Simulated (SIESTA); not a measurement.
MoRh: equation of state with PBEsol

The system is MoRh.

```
CELL_PARAMETERS angstrom
2.79543 0.00000 0.00000
-1.39772 2.42092 0.00000
0.00000 0.00000 4.43737
ATOMIC_POSITIONS crystal
Rh 0.33333 0.66667 0.00000
Mo 0.00000 0.00000 0.50000
```

The cell comes from a database or a generator and needn't be the stable form of this composition.

```json
{"Program": "SIESTA 5.4.2", "Task": "equation of state", "Functional": "PBEsol", "Potentials or basis": "PseudoDojo 0.4 standard (PBEsol files)", "Basis": "DZP (energy shift 0.003 Ry; two zetas on semicore shells)", "Grid cutoff": "800 Ry", "Energy shift": "0.003 Ry", "k mesh": "11 × 11 × 6", "Occupations": "fermi-dirac, width 0.05 eV", "Spin": "no spin polarisation"}
```

| Item | Value |
| --- | --- |
| Equilibrium volume | 14.48 Å³/atom |
| Bulk modulus at fixed shape and positions | 295 GPa |
| Pressure derivative of the bulk modulus | 4.9 |

Energy against volume, from the lowest point:
```tsv
volume (Å³/atom)	energy (meV/atom)
14.114	8.75
14.414	0.00
14.715	3.03
15.015	16.59
15.315	39.31
15.616	70.16
15.916	108.31
```

All runs of the series together: 12 min on 1 thread of Arm Neoverse V2 (shared host).

Caveat: the cell was scaled at fixed shape and fractional positions, which overstates the stiffness of a crystal with free parameters, most of all of layers and chains; the basis of atomic orbitals isn't converged, which shifts pressures, moduli and gaps.
